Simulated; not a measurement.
# Ba3Y: single points about a listed cell

How do energy, forces, pressure and gap of Ba3Y change under random distortions, swapped elements, distortions that keep the symmetry, other functionals? Each case is one self-consistent run.

Program: an electronic-structure code. Level of theory: DFT PBEsol, scalar-relativistic, plane waves, PAW. These are calculated values, not measurements.

**1. The system as given**

Symmetry: I4/mmm, No. 139, tetragonal system. The conventional cell has a = 5.912 Å, b = 5.912 Å, c = 11.868 Å, α = 90.00°, β = 90.00°, γ = 90.00°. Ba (site symmetry -4m2) has 8 Ba at 4.18 to 4.19 Å and 4 Y at 4.19 Å as nearest neighbours. Ba (site symmetry 4/mmm) has 4 Y at 4.18 Å and 8 Ba at 4.19 Å as nearest neighbours. Y (site symmetry 4/mmm) has 12 Ba at 4.18 to 4.19 Å as nearest neighbours.

As a file:

```cif
data_structure
_symmetry_space_group_name_H-M 'I4/mmm'
_symmetry_Int_Tables_number 139
_cell_length_a 5.9120
_cell_length_b 5.9120
_cell_length_c 11.8676
_cell_angle_alpha 90.000
_cell_angle_beta 90.000
_cell_angle_gamma 90.000
_cell_volume 414.79
loop_
_atom_site_label
_atom_site_type_symbol
_atom_site_symmetry_multiplicity
_atom_site_Wyckoff_symbol
_atom_site_fract_x
_atom_site_fract_y
_atom_site_fract_z
_atom_site_occupancy
Ba1 Ba 4 d 0.00000 0.50000 0.25000 1
Ba2 Ba 2 b 0.50000 0.50000 0.00000 1
Y1 Y 2 a 0.00000 0.00000 0.00000 1
```

The structure comes from the Materials Project (structure only).

**2. Random moves and strain, cell strained**

What differs from the listed cell: strain xx, yy, zz, yz, xz, xy = -2.5, -4.2, -3.7, -0.2, -0.2, +0.6 %; atoms moved by 0.03 Å root mean square, at most 0.04 Å.

input.yaml reads:

```yaml
crystal:
  lattice:
    - [-2.8796861419, 2.8035982471, 5.7159616891]
    - [2.8507291979, -2.8232984631, 5.7113503509]
    - [2.9157491711, 2.8593614923, -5.7257755626]
  atoms:
    - { symbol: Ba, position: [0.7469725995, 0.2485744338, 0.4980294223] }
    - { symbol: Ba, position: [0.2540230454, 0.7519459043, 0.5081800117] }
    - { symbol: Ba, position: [0.5006974114, 0.5041480367, 8.79571e-05] }
    - { symbol: "Y", position: [-0.0016938989, -0.0046709089, -0.0062990826] }
basis:
  ecutwfc: 420
kpoints:
  mp_grid: { grid: [8, 8, 10] }
hamiltonian:
  xc: pbesol
scf:
  occupations: { method: gaussian, width: 0.1 }
output:
  forces: true
  stress: true
  eigenvalues: true
```

Launch:

```bash
dft run input.yaml --threads 1 --pin off --max-ram 1331MiB --backend cpu --events-out ev --progress --plain --runs-dir out
```

Standard output:

```text
Warning: RAYON_NUM_THREADS=1 ignored (pool sized by the plan → 1); use --threads N
Engine: dft, aarch64-unknown-linux-gnu
Pseudopotentials: kind: paw
Pseudopotential: Ba, paw, valence charge 10, recommended cutoff 420 eV (normal), Ba.paw
Pseudopotential: Y, paw, valence charge 11, recommended cutoff 420 eV (normal), Y.paw
Functional definition: PBEsol
  exchange = pbesol_x
  correlation = pbesol_c
Crystal: 4 atoms, lattice volume = 186.572 Å³
Basis set: ecut = 420 eV, 3671 PW (Γ), exchange–correlation on 96×96×96 points (8 copies of the dense FFT grid, shifted against one another)
Bands: 25, of which v1, the nominal top of the filled ones, is band 21 counted from 1 (20 counted from 0)
Symmetry: 1 space group operations
Space group: P1 (ITA 1), of the structure as read, at distance tolerance 5.7e-5 Å
k-points: 324 of 640 (time reversal used)
Non-local potential: Ba, projectors of the file, l = 0: 3, l = 1: 2, l = 2: 2, l = 3: 2
Non-local potential: Y, projectors of the file, l = 0: 3, l = 1: 2, l = 2: 2, l = 3: 1
PAW form: soft (Blöchl's): semilocal exchange-correlation on the pseudo side does not see the compensation charge
PAW frozen core: Ba, regenerated for the run's functional, and the local potential with it (the file was generated under x = pbe(κ = 0.804, μ = 0.2195149727645171), c = pbe(β = 0.06672455060314922))
PAW frozen core: Y, regenerated for the run's functional, and the local potential with it (the file was generated under x = pbe(κ = 0.804, μ = 0.2195149727645171), c = pbe(β = 0.06672455060314922))
PAW one-centre angular grid: Ba, 194 points (default); XC on 64 Gauss nodes
PAW one-centre angular grid: Y, 590 points (default); XC on 64 Gauss nodes
Initial density: superposition of atomic densities (neutral atoms: chi_scale 0, normalization atom), corrected by the library's trained network
Initial wavefunctions: pseudopotential atomic-orbital guess
Functional: x = pbesol(κ = 0.804, μ = 0.12345679012345678), c = pbesol(β = 0.046)
SCF iter   1: F=—  HF=-21382.083440 eV  |F-HF|=—  |Δ(HF+E_count)|=         —  Δρ=2.32e-3  dr2=1.96e-2  ethr=1.77e-3  ⟨swp⟩=7.0  Hψ=40284  notcnv=0
preconditioner: auto → Kerker (q_TF=auto, 2.119 Å⁻¹)  [metal: Δε(μ)=0.002 eV  Ē_g=9.878 eV  σ=0.100 eV  W_gap=0.01  n_scr=30 (ndim 8)  ℏωp=14.1 eV  f_vac=0.000  D(μ)=6.28/eV (n_scr^D=40)]
SCF iter   2: F=—  HF=-21382.081781 eV  |F-HF|=—  |Δ(HF+E_count)|=   1.66e-3  Δρ=1.31e-3  dr2=5.57e-3  ethr=4.77e-5  ⟨swp⟩=2.1  Hψ=14152  notcnv=0
SCF iter   3: F=—  HF=-21382.081782 eV  |F-HF|=—  |Δ(HF+E_count)|=   1.27e-6  Δρ=3.08e-4  dr2=3.28e-4  ethr=1.36e-5  ⟨swp⟩=2.0  Hψ=9267  notcnv=0
SCF iter   4: F=—  HF=-21382.081802 eV  |F-HF|=—  |Δ(HF+E_count)|=   1.99e-5  Δρ=6.92e-5  dr2=1.25e-5  ethr=8.01e-7  ⟨swp⟩=2.8  Hψ=15458  notcnv=0
SCF iter   5: F=—  HF=-21382.081789 eV  |F-HF|=—  |Δ(HF+E_count)|=   1.30e-5  Δρ=1.28e-5  dr2=4.02e-7  ethr=3.06e-8  ⟨swp⟩=2.1  Hψ=11617  notcnv=0
SCF iter   6: F=-21382.081789 eV  HF=-21382.081789 eV  |F-HF|=6.74e-9  |Δ(HF+E_count)|=   4.21e-8  Δρ=3.41e-6  dr2=3.31e-8  ethr=2.44e-10  ⟨swp⟩=7.7  Hψ=47615  notcnv=0
SCF 1 converged in 6 iterations: F = -21382.081789 eV  dr2 = 3.31e-8
SCF converged after 6 iterations
Free energy (F): -21382.081789 eV
Harris-Foulkes:  -21382.081789 eV  (|F-HF|=6.74e-9)
Internal energy: -21382.050181 eV  (E = F + TS)
E sigma→0 (E₀):  -21382.065985 eV
Entropy (-TS):   -0.031608 eV (-7.902 meV/atom)
Fermi energy:    7.727972 eV
--- Per-component energies (eV) ---
  E_band       = -330.770443
  E_kinetic    = 806.744054
  E_local      = -1649.430937  (includes V_loc(G=0)·N_el)
  E_nonlocal   = 228.519678
  E_hartree    = 524.466369
  E_xc         = -668.035739
  E_vxc        = -599.650485  (∫ρ·V_xc dr)
  E_paw        = -18195.304709  (= ΣΔE_a)
  E_vpaw       = -165.880804  (= ΣTr[D̂ρ^β])
  E_aug_tail   = -0.000004  (compensation charges beyond the density's cutoff)
  E_ewald      = -2429.611965
  E_core_change = 0.603072  (= ΣΔE_core)
  E_smearing   = -0.031608  (= −TS)
  E_closure    = -0.000000  (closes the sum)
  Σ components = -21382.081789   (vs F -21382.081789, Δ=0.00e0)
--- Forces (eV/Å), atoms counted from 1 ---
  atom   1  Ba     0.01289293     0.03307613     0.04460692
  atom   2  Ba    -0.04739416    -0.06996404     0.06189965
  atom   3  Ba    -0.03306061     0.01924170    -0.07297675
  atom   4  Y      0.06756146     0.01764498    -0.03353044
  max |Σ_I F_I| component: 1.23e-6 eV/Å
--- Stress (GPa, compression-positive) ---
        0.055598      -0.187257       0.080245
       -0.187257       0.160850       0.016870
        0.080245       0.016870       0.001459
  P = ⅓ Tr σ = 0.0726 GPa (0.726 kbar)
--- Band table (eV; the first three rows and the last of 324) ---
  k-point 0: bands = ["-35.7805", "-20.5841", "-20.4489", "-20.4233", "-15.7638", "-15.7584", "-15.7470", "-6.1688", "-6.0246", "-5.9788", "-5.7934", "-5.7771", "-5.6407", "-5.4098", "-5.3990", "-5.3805", "4.4445", "6.5314", "7.2189", "7.3002", "7.5461", "8.2775", "8.3970", "8.4319", "8.5071"]
  k-point 1: bands = ["-35.7805", "-20.5787", "-20.4501", "-20.4275", "-15.7639", "-15.7584", "-15.7469", "-6.1867", "-6.0019", "-5.9294", "-5.8334", "-5.7934", "-5.5980", "-5.4584", "-5.4150", "-5.3755", "4.5958", "6.6586", "7.3093", "7.4119", "7.6351", "7.9735", "8.2558", "8.4642", "8.5509"]
  k-point 2: bands = ["-35.7805", "-20.5640", "-20.4538", "-20.4385", "-15.7642", "-15.7583", "-15.7469", "-6.2275", "-5.9448", "-5.9181", "-5.8297", "-5.7842", "-5.5968", "-5.5296", "-5.4366", "-5.3629", "5.0132", "6.9748", "7.2686", "7.6840", "7.7291", "7.8124", "7.8927", "8.6037", "8.7035"]
  k-point 323: bands = ["-35.7805", "-20.5237", "-20.5109", "-20.4237", "-15.7639", "-15.7586", "-15.7450", "-6.1463", "-6.1145", "-5.8406", "-5.8004", "-5.6135", "-5.5829", "-5.5747", "-5.4679", "-5.4390", "5.6782", "6.2433", "6.5866", "6.6391", "7.2004", "7.2398", "7.8988", "8.2832", "9.1884"]
```

Run time: 2.3 min. Hardware: 1 thread of an Arm CPU, shared host; peak memory 1.1 GiB.

**3. Substitution of an element, cell strained: Ba → Ca, first probe**

Against the listed cell: Ca takes all sites of Ba, and lengths are scaled by 0.916 as a first guess of the size; strain xx, yy, zz, yz, xz, xy = -0.5, -0.5, +1.0, +0.0, +0.0, +0.0 %.

input.yaml reads:

```yaml
crystal:
  lattice:
    - [-2.6940687895, 2.6940687895, 5.4895555101]
    - [2.6940687895, -2.6940687895, 5.4895555101]
    - [2.6940687895, 2.6940687895, -5.4895555101]
  atoms:
    - { symbol: Ca, position: [0.75, 0.25, 0.5] }
    - { symbol: Ca, position: [0.25, 0.75, 0.5] }
    - { symbol: Ca, position: [0.5, 0.5, 0.0] }
    - { symbol: "Y", position: [0.0, 0.0, 0.0] }
basis:
  ecutwfc: 420
kpoints:
  mp_grid: { grid: [6, 6, 6] }
hamiltonian:
  xc: pbesol
scf:
  occupations: { method: gaussian, width: 0.1 }
output:
  forces: true
  stress: true
  eigenvalues: true
```

Launch:

```bash
dft run input.yaml --threads 1 --pin off --max-ram 1331MiB --backend cpu --events-out ev --progress --plain --runs-dir out
```

Standard output:

```text
Warning: RAYON_NUM_THREADS=1 ignored (pool sized by the plan → 1); use --threads N
[... 2 set-up lines as earlier in the session ...]
Pseudopotential: Ca, paw, valence charge 10, recommended cutoff 420 eV (normal), Ca.paw
[... 4 set-up lines as earlier in the session ...]
Crystal: 4 atoms, lattice volume = 159.373 Å³
Basis set: ecut = 420 eV, 3075 PW (Γ), exchange–correlation on 90×90×90 points (8 copies of the dense FFT grid, shifted against one another)
Bands: 25, of which v1, the nominal top of the filled ones, is band 21 counted from 1 (20 counted from 0)
Symmetry: 16 space group operations
Space group: I4/mmm (ITA 139), of the structure as read, at distance tolerance 5.4e-5 Å
k-points: 30 of 216
Non-local potential: Ca, projectors of the file, l = 0: 3, l = 1: 2, l = 2: 2
[... 2 set-up lines as earlier in the session ...]
PAW frozen core: Ca, regenerated for the run's functional, and the local potential with it (the file was generated under x = pbe(κ = 0.804, μ = 0.2195149727645171), c = pbe(β = 0.06672455060314922))
[... 1 set-up line as earlier in the session ...]
PAW one-centre angular grid: Ca, 110 points (default); XC on 64 Gauss nodes
[... 4 set-up lines as earlier in the session ...]
SCF iter   1: F=—  HF=-9175.706680 eV  |F-HF|=—  |Δ(HF+E_count)|=         —  Δρ=3.01e-3  dr2=1.73e-2  ethr=1.77e-3  ⟨swp⟩=6.9  Hψ=3595  notcnv=0
preconditioner: auto → Kerker (q_TF=auto, 2.176 Å⁻¹)  [metal: Δε(μ)=0.026 eV  Ē_g=1.895 eV  σ=0.100 eV  W_gap=0.15  n_scr=30 (ndim 8)  ℏωp=8.8 eV  f_vac=0.000  D(μ)=5.53/eV (n_scr^D=36)]
SCF iter   2: F=—  HF=-9175.704686 eV  |F-HF|=—  |Δ(HF+E_count)|=   1.99e-3  Δρ=1.68e-3  dr2=5.69e-3  ethr=4.22e-5  ⟨swp⟩=2.0  Hψ=1090  notcnv=0
SCF iter   3: F=—  HF=-9175.703528 eV  |F-HF|=—  |Δ(HF+E_count)|=   1.16e-3  Δρ=3.43e-4  dr2=3.98e-4  ethr=1.39e-5  ⟨swp⟩=2.8  Hψ=1292  notcnv=0
SCF iter   4: F=—  HF=-9175.703450 eV  |F-HF|=—  |Δ(HF+E_count)|=   7.84e-5  Δρ=1.02e-4  dr2=2.19e-5  ethr=9.72e-7  ⟨swp⟩=2.0  Hψ=880  notcnv=0
SCF iter   5: F=—  HF=-9175.703498 eV  |F-HF|=—  |Δ(HF+E_count)|=   4.84e-5  Δρ=2.88e-5  dr2=1.50e-6  ethr=5.34e-8  ⟨swp⟩=2.0  Hψ=816  notcnv=0
SCF iter   6: F=-9175.703498 eV  HF=-9175.703498 eV  |F-HF|=1.08e-9  |Δ(HF+E_count)|=   8.46e-8  Δρ=5.38e-6  dr2=6.42e-8  ethr=2.44e-10  ⟨swp⟩=4.5  Hψ=3319  notcnv=0
SCF 1 converged in 6 iterations: F = -9175.703498 eV  dr2 = 6.42e-8
SCF converged after 6 iterations
Free energy (F): -9175.703498 eV
Harris-Foulkes:  -9175.703498 eV  (|F-HF|=1.08e-9)
Internal energy: -9175.674221 eV  (E = F + TS)
E sigma→0 (E₀):  -9175.688860 eV
Entropy (-TS):   -0.029277 eV (-7.319 meV/atom)
Fermi energy:    5.782118 eV
--- Per-component energies (eV) ---
  E_band       = -659.886632
  E_kinetic    = 1128.132594
  E_local      = -3181.333070  (includes V_loc(G=0)·N_el)
  E_nonlocal   = 245.731187
  E_hartree    = 1048.512994
  E_xc         = -572.749221
  E_vxc        = -700.479207  (∫ρ·V_xc dr)
  E_paw        = -5283.518672  (= ΣΔE_a)
  E_vpaw       = -248.966233  (= ΣTr[D̂ρ^β])
  E_aug_tail   = -0.000015  (compensation charges beyond the density's cutoff)
  E_ewald      = -2560.955173
  E_core_change = 0.505156  (= ΣΔE_core)
  E_smearing   = -0.029277  (= −TS)
  E_closure    = 0.000000  (closes the sum)
  Σ components = -9175.703498   (vs F -9175.703498, Δ=0.00e0)
--- Forces (eV/Å), atoms counted from 1 ---
  atom   1  Ca    -0.00000000     0.00000000     0.00000000
  atom   2  Ca     0.00000000     0.00000000     0.00000000
  atom   3  Ca     0.00000000     0.00000000     0.00000000
  atom   4  Y      0.00000000    -0.00000000     0.00000000
  max |Σ_I F_I| component: 8.67e-18 eV/Å
--- Stress (GPa, compression-positive) ---
       -1.077658      -0.000000       0.000000
       -0.000000      -1.077658       0.000000
        0.000000       0.000000      -1.291273
  P = ⅓ Tr σ = -1.1489 GPa (-11.489 kbar)
--- Band table (eV; the first three rows and the last of 30) ---
  k-point 0: bands = ["-37.8205", "-35.7769", "-35.7606", "-35.7527", "-17.7870", "-17.7870", "-17.7855", "-16.9000", "-16.8938", "-16.8938", "-16.8368", "-16.8368", "-16.8231", "-16.7895", "-16.7895", "-16.7865", "1.5697", "4.9451", "5.4200", "5.9131", "6.0129", "6.0150", "6.0150", "6.6100", "6.6100"]
  k-point 1: bands = ["-37.8205", "-35.7748", "-35.7623", "-35.7532", "-17.7887", "-17.7852", "-17.7850", "-16.9151", "-16.8749", "-16.8701", "-16.8495", "-16.8463", "-16.8130", "-16.8083", "-16.7911", "-16.7863", "1.9118", "5.2189", "5.4847", "5.5243", "5.7316", "5.7636", "6.0597", "6.4090", "6.8058"]
  k-point 2: bands = ["-37.8204", "-35.7700", "-35.7655", "-35.7547", "-17.7924", "-17.7869", "-17.7841", "-16.9263", "-16.8825", "-16.8633", "-16.8515", "-16.8223", "-16.8221", "-16.8048", "-16.8026", "-16.7816", "2.8639", "4.8029", "4.8868", "5.4877", "5.6518", "5.6890", "5.9872", "6.2384", "7.0004"]
  k-point 29: bands = ["-37.8205", "-35.7738", "-35.7606", "-35.7559", "-17.7884", "-17.7884", "-17.7804", "-16.9031", "-16.9031", "-16.8510", "-16.8440", "-16.8216", "-16.8086", "-16.8086", "-16.8066", "-16.8066", "2.8541", "3.0897", "4.8871", "5.1072", "5.8832", "5.8832", "6.3608", "6.9812", "6.9812"]
```

It took 6.5 s on 1 thread of an Arm CPU, shared host; peak memory 0.43 GiB.

**4. Substitution of an element, cell strained: Ba → Ca**

input.yaml, as its differences from that of step 3:

```diff
@@ -13,3 +13,3 @@
 kpoints:
-  mp_grid: { grid: [6, 6, 6] }
+  mp_grid: { grid: [12, 12, 12] }
 hamiltonian:
```

Launch:

```bash
dft run input.yaml --threads 1 --pin off --max-ram 1331MiB --backend cpu --events-out ev --progress --plain --runs-dir out
```

Standard output:

```text
Warning: RAYON_NUM_THREADS=1 ignored (pool sized by the plan → 1); use --threads N
[... 7 set-up lines as earlier in the session ...]
Crystal: 4 atoms, lattice volume = 159.373 Å³
Basis set: ecut = 420 eV, 3075 PW (Γ), exchange–correlation on 90×90×90 points (8 copies of the dense FFT grid, shifted against one another)
Bands: 25, of which v1, the nominal top of the filled ones, is band 21 counted from 1 (20 counted from 0)
[... 2 set-up lines as earlier in the session ...]
k-points: 163 of 1728
[... 10 set-up lines as earlier in the session ...]
SCF iter   1: F=—  HF=-9175.700950 eV  |F-HF|=—  |Δ(HF+E_count)|=         —  Δρ=3.08e-3  dr2=1.78e-2  ethr=1.77e-3  ⟨swp⟩=6.8  Hψ=19742  notcnv=0
preconditioner: auto → Kerker (q_TF=auto, 2.176 Å⁻¹)  [metal: Δε(μ)=0.002 eV  Ē_g=1.901 eV  σ=0.100 eV  W_gap=0.01  n_scr=30 (ndim 8)  ℏωp=8.8 eV  f_vac=0.000  D(μ)=6.88/eV (n_scr^D=60)]
SCF iter   2: F=—  HF=-9175.698733 eV  |F-HF|=—  |Δ(HF+E_count)|=   2.22e-3  Δρ=1.73e-3  dr2=5.94e-3  ethr=4.35e-5  ⟨swp⟩=2.0  Hψ=5876  notcnv=0
SCF iter   3: F=—  HF=-9175.697567 eV  |F-HF|=—  |Δ(HF+E_count)|=   1.17e-3  Δρ=3.47e-4  dr2=3.96e-4  ethr=1.45e-5  ⟨swp⟩=2.7  Hψ=6682  notcnv=0
SCF iter   4: F=—  HF=-9175.697485 eV  |F-HF|=—  |Δ(HF+E_count)|=   8.23e-5  Δρ=9.73e-5  dr2=1.88e-5  ethr=9.67e-7  ⟨swp⟩=2.0  Hψ=4818  notcnv=0
SCF iter   5: F=—  HF=-9175.697537 eV  |F-HF|=—  |Δ(HF+E_count)|=   5.25e-5  Δρ=2.78e-5  dr2=1.49e-6  ethr=4.59e-8  ⟨swp⟩=2.2  Hψ=5202  notcnv=0
SCF iter   6: F=-9175.697537 eV  HF=-9175.697537 eV  |F-HF|=1.71e-9  |Δ(HF+E_count)|=   3.79e-8  Δρ=5.32e-6  dr2=6.13e-8  ethr=2.44e-10  ⟨swp⟩=4.3  Hψ=18733  notcnv=0
SCF 1 converged in 6 iterations: F = -9175.697537 eV  dr2 = 6.13e-8
SCF converged after 6 iterations
Free energy (F): -9175.697537 eV
Harris-Foulkes:  -9175.697537 eV  (|F-HF|=1.71e-9)
Internal energy: -9175.661280 eV  (E = F + TS)
E sigma→0 (E₀):  -9175.679409 eV
Entropy (-TS):   -0.036257 eV (-9.064 meV/atom)
Fermi energy:    5.790129 eV
--- Per-component energies (eV) ---
  E_band       = -659.849900
  E_kinetic    = 1128.161431
  E_local      = -3181.365881  (includes V_loc(G=0)·N_el)
  E_nonlocal   = 245.728762
  E_hartree    = 1048.537274
  E_xc         = -572.753702
  E_vxc        = -700.484654  (∫ρ·V_xc dr)
  E_paw        = -5283.519133  (= ΣΔE_a)
  E_vpaw       = -248.967011  (= ΣTr[D̂ρ^β])
  E_aug_tail   = -0.000015  (compensation charges beyond the density's cutoff)
  E_ewald      = -2560.955173
  E_core_change = 0.505156  (= ΣΔE_core)
  E_smearing   = -0.036257  (= −TS)
  E_closure    = -0.000000  (closes the sum)
  Σ components = -9175.697537   (vs F -9175.697537, Δ=0.00e0)
--- Forces (eV/Å), atoms counted from 1 ---
  atom   1  Ca     0.00000000    -0.00000000     0.00000000
  atom   2  Ca     0.00000000    -0.00000000     0.00000000
  atom   3  Ca     0.00000000     0.00000000     0.00000000
  atom   4  Y      0.00000000    -0.00000000     0.00000000
  max |Σ_I F_I| component: 2.60e-18 eV/Å
--- Stress (GPa, compression-positive) ---
       -1.092958      -0.000000       0.000000
       -0.000000      -1.092958      -0.000000
        0.000000       0.000000      -1.264886
  P = ⅓ Tr σ = -1.1503 GPa (-11.503 kbar)
--- Band table (eV; the first three rows and the last of 163) ---
  k-point 0: bands = ["-37.8214", "-35.7747", "-35.7575", "-35.7543", "-17.7885", "-17.7885", "-17.7844", "-16.9005", "-16.8912", "-16.8912", "-16.8375", "-16.8375", "-16.8197", "-16.7884", "-16.7884", "-16.7860", "1.5700", "4.9457", "5.4194", "5.9127", "6.0142", "6.0155", "6.0155", "6.6105", "6.6105"]
  k-point 1: bands = ["-37.8214", "-35.7742", "-35.7579", "-35.7544", "-17.7889", "-17.7878", "-17.7843", "-16.9065", "-16.8849", "-16.8843", "-16.8415", "-16.8394", "-16.8164", "-16.7943", "-16.7876", "-16.7872", "1.6568", "5.0171", "5.4356", "5.8387", "5.8689", "5.9153", "6.2460", "6.3845", "6.6742"]
  k-point 2: bands = ["-37.8213", "-35.7726", "-35.7591", "-35.7548", "-17.7902", "-17.7867", "-17.7839", "-16.9144", "-16.8735", "-16.8675", "-16.8491", "-16.8458", "-16.8105", "-16.8085", "-16.7906", "-16.7854", "1.9121", "5.2196", "5.4842", "5.5249", "5.7324", "5.7634", "6.0597", "6.4105", "6.8056"]
  k-point 162: bands = ["-37.8213", "-35.7707", "-35.7584", "-35.7575", "-17.7899", "-17.7899", "-17.7794", "-16.9011", "-16.9011", "-16.8544", "-16.8407", "-16.8182", "-16.8102", "-16.8102", "-16.8040", "-16.8040", "2.8538", "3.0907", "4.8869", "5.1085", "5.8838", "5.8838", "6.3596", "6.9813", "6.9813"]
```

Wall time 32 s (1 thread of an Arm CPU, shared host); peak memory 0.71 GiB.

[end of part 1 of 2]
